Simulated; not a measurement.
Crystal: HfB.

```
Hf B
1.0
     0.00000    2.31000    2.31000
     2.31000    0.00000    2.31000
     2.31000    2.31000    0.00000
Hf B
1 1
Direct
  0.50000 0.50000 0.50000
  0.00000 0.00000 0.00000
```

Base run:

```yaml
Program: an electronic-structure code
Functional: LDA
Potentials_or_basis: built-in PAW
Cutoff: "420 eV (not typed: the program's choice for these potentials)"
k_mesh: 10 × 10 × 10
Occupations: fermi-dirac, width 0.05 eV
Spin: no spin polarisation
```

Its results: band gap on the k mesh none (metal or under the smearing width); pressure 17.9 GPa.

**Question.** The run is repeated on the same cell with these changes: functional from LDA to r2SCAN; cutoff from 420 eV (not typed: the program's choice for these potentials) to 500 eV (not typed: the program's choice for these potentials). What comes out?

**Answer.** Band gap on the k mesh none (metal or under the smearing width); pressure 28.9 GPa.

Caveats: spin-orbit coupling is left out, which moves the levels of the heavy elements; the PAW data sets come from PBE, with cores solved anew for the run's functional, which leaves a small shift of forces and pressure; the pressure on the cell as given is tens of GPa (some runs).

Wall-clock times with 2 atoms in the input: LDA band structure, 1.9 s; r2SCAN band structure, 2.6 s. They ran on 2 threads of Intel Xeon Platinum 8375C (Ice Lake). The times give a sense of scale, and aren't a controlled comparison. The hosts were shared with other jobs. The program was a development build.
